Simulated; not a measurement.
**Ta5As4: structure and electronic properties**

Aim: for Ta5As4, relax cell and atoms, compute bands, density of states and charges and compare with the cell as listed.

Program: an electronic-structure code. Level of theory: DFT PBE, scalar-relativistic, plane waves, PAW. These are calculated values, not measurements.

### 1 Starting point

It takes space group I4/m (No. 87, tetragonal). Conventional cell: a = 9.797 Å, b = 9.797 Å, c = 3.430 Å, α = 90.00°, β = 90.00°, γ = 90.00°. Around Ta (site symmetry 4/m) lie 4 As at 2.83 Å and 8 Ta at 2.87 Å. Ta (site symmetry m) has 5 As at 2.61 to 2.67 Å and 2 Ta at 2.87 Å as nearest neighbours. As (site symmetry m) has 6 Ta at 2.61 to 2.83 Å as nearest neighbours.

Structure file:

```cif
data_structure
_symmetry_space_group_name_H-M 'P 1'
_symmetry_Int_Tables_number 1
_cell_length_a 7.1369
_cell_length_b 7.1369
_cell_length_c 7.1369
_cell_angle_alpha 93.310
_cell_angle_beta 93.310
_cell_angle_gamma 152.195
_cell_volume 164.61
loop_
_atom_site_label
_atom_site_type_symbol
_atom_site_fract_x
_atom_site_fract_y
_atom_site_fract_z
_atom_site_occupancy
Ta1 Ta 0.00000 0.00000 0.00000 1
Ta2 Ta 0.36820 0.30500 0.67320 1
Ta3 Ta 0.30500 0.63180 0.93680 1
Ta4 Ta 0.63180 0.69500 0.32680 1
Ta5 Ta 0.69500 0.36820 0.06320 1
As1 As 0.28400 0.05180 0.33580 1
As2 As 0.05180 0.71600 0.76780 1
As3 As 0.71600 0.94820 0.66420 1
As4 As 0.94820 0.28400 0.23220 1
```

The structure comes from the Crystallography Open Database.

### 2 Probe: one point at the start

File input.yaml:

```yaml
crystal:
  lattice:
    - [-4.89875, 4.89875, 1.7148]
    - [4.89875, -4.89875, 1.7148]
    - [4.89875, 4.89875, -1.7148]
  atoms:
    - { symbol: Ta, position: [0.0, 0.0, 0.0] }
    - { symbol: Ta, position: [0.3682, 0.305, 0.6732] }
    - { symbol: Ta, position: [0.305, 0.6318, 0.9368] }
    - { symbol: Ta, position: [0.6318, 0.695, 0.3268] }
    - { symbol: Ta, position: [0.695, 0.3682, 0.0632] }
    - { symbol: As, position: [0.284, 0.0518, 0.3358] }
    - { symbol: As, position: [0.0518, 0.716, 0.7678] }
    - { symbol: As, position: [0.716, 0.9482, 0.6642] }
    - { symbol: As, position: [0.9482, 0.284, 0.2322] }
basis:
  ecutwfc: 420
kpoints:
  mp_grid: { grid: [6, 6, 6] }
hamiltonian:
  xc: pbe
scf:
  occupations: { method: gaussian, width: 0.1 }
output:
  forces: true
  stress: true
  eigenvalues: true
```

Started as:

```bash
> dft run input.yaml --threads 2 --pin off --max-ram 5120MiB --backend cpu --events-out ev --progress --plain --runs-dir out
```

The program printed, shortened:

```text
[...]
SCF converged after 6 iterations
Free energy (F): -69090.418874 eV
[...]
E sigma→0 (E₀):  -69090.408162 eV
Entropy (-TS):   -0.021424 eV (-2.380 meV/atom)
Fermi energy:    15.994014 eV
[...]
--- Forces (eV/Å), atoms counted from 1 ---
  atom   1  Ta     0.00000000     0.00000000     0.00000000
  atom   2  Ta     0.06785467    -0.02065369    -0.00000000
  atom   3  Ta     0.02065369     0.06785467     0.00000000
  atom   4  Ta    -0.06785467     0.02065369     0.00000000
  atom   5  Ta    -0.02065369    -0.06785467     0.00000000
  atom   6  As    -0.02658449     0.25433518     0.00000000
  atom   7  As    -0.25433518    -0.02658449     0.00000000
  atom   8  As     0.02658449    -0.25433518     0.00000000
[...]
--- Stress (GPa, compression-positive) ---
        4.807967       0.000001       0.000000
       -0.000001       4.807967       0.000000
        0.000000       0.000000       3.217393
  P = ⅓ Tr σ = 4.2778 GPa (42.778 kbar)
--- Band table (eV; the first three rows and the last of 36) ---
[...]
```

Run time: 6.3 s. Hardware: 2 threads of Intel Xeon 6975P-C (Granite Rapids), shared host; peak memory 0.72 GiB.

Read-out: pressure 4.3 GPa, largest force 0.26 eV/Å, gap on this mesh none (metal). By this gap the next run takes a mesh of 12×12×12.

[end of part 1 of 4]
